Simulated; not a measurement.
EuCuSb:

```
CELL_PARAMETERS angstrom
4.47384 0.00000 0.00000
-2.23692 3.87446 0.00000
0.00000 0.00000 8.57021
ATOMIC_POSITIONS crystal
Eu 0.00000 0.00000 0.50000
Eu 0.00000 0.00000 0.00000
Sb 0.66667 0.33333 0.75000
Sb 0.33333 0.66667 0.25000
Cu 0.66667 0.33333 0.25000
Cu 0.33333 0.66667 0.75000
```

The cell is a database's computed one.

* Program: an electronic-structure code
* Task: relaxation of cell and atoms
* Functional: PBEsol
* Potentials or basis: built-in PAW
* Cutoff: 420 eV (not typed: the program's choice for these potentials)
* k mesh: 7 × 7 × 3
* Occupations: fermi-dirac, width 0.05 eV
* Spin: collinear spin, ferromagnetic start
* Starting moments: [7.0, 7.0, 0.0, 0.0, 0.6, 0.6] μB

At the start: volume 24.76 Å³/atom.

Where does the relaxation end?

It ends after 6 steps and the volume is 23.19 Å³/atom (-6.4 %); space group P6_3/mmc (No. 194, to 0.05 Å); moment 14.02 μB per cell.

The path:
| step | energy change (eV) | largest force (eV/Å) | volume (Å³) |
| --- | --- | --- | --- |
| 1 | 0.0000 | 0.0000 | 148.55 |
| 2 | -0.0976 | 0.0000 | 138.27 |
| 3 | -0.1010 | 0.0000 | 139.43 |
| 4 | -0.1017 | 0.0000 | 139.25 |
| 5 | -0.1018 | 0.0000 | 139.12 |
| 6 | -0.0975 | 0.0000 | 139.12 |

Final structure:
```
Eu Sb Cu
1.0
     4.42542    0.00000    0.00000
    -2.21271    3.83253    0.00000
     0.00000    0.00000    8.20259
Eu Sb Cu
2 2 2
Direct
  0.00000 0.00000 0.50000
  0.00000 0.00000 0.00000
  0.66667 0.33333 0.75000
  0.33333 0.66667 0.25000
  0.66667 0.33333 0.25000
  0.33333 0.66667 0.75000
```

Caveat: the plane-wave basis is chosen anew once the cell has moved, so the energies of steps on either side of that aren't comparable; without U or exact exchange the f levels are misplaced, which can close gaps and shift moments and volumes; the PAW data sets come from PBE, with cores solved anew for the run's functional, which leaves a small shift of forces and pressure.

Time and hardware: a run of the PBEsol cell relaxation behind this (6 atoms in its input) took 2.4 min (wall time) on one thread of Intel Xeon at 2.3 GHz, with a peak memory of 0.69 GiB. The command was `dft run input.yaml --threads 1 --pin off --max-ram 3584MiB --backend cpu --events-out ev --progress --plain --runs-dir out`. The host was shared, and the program was a development build.
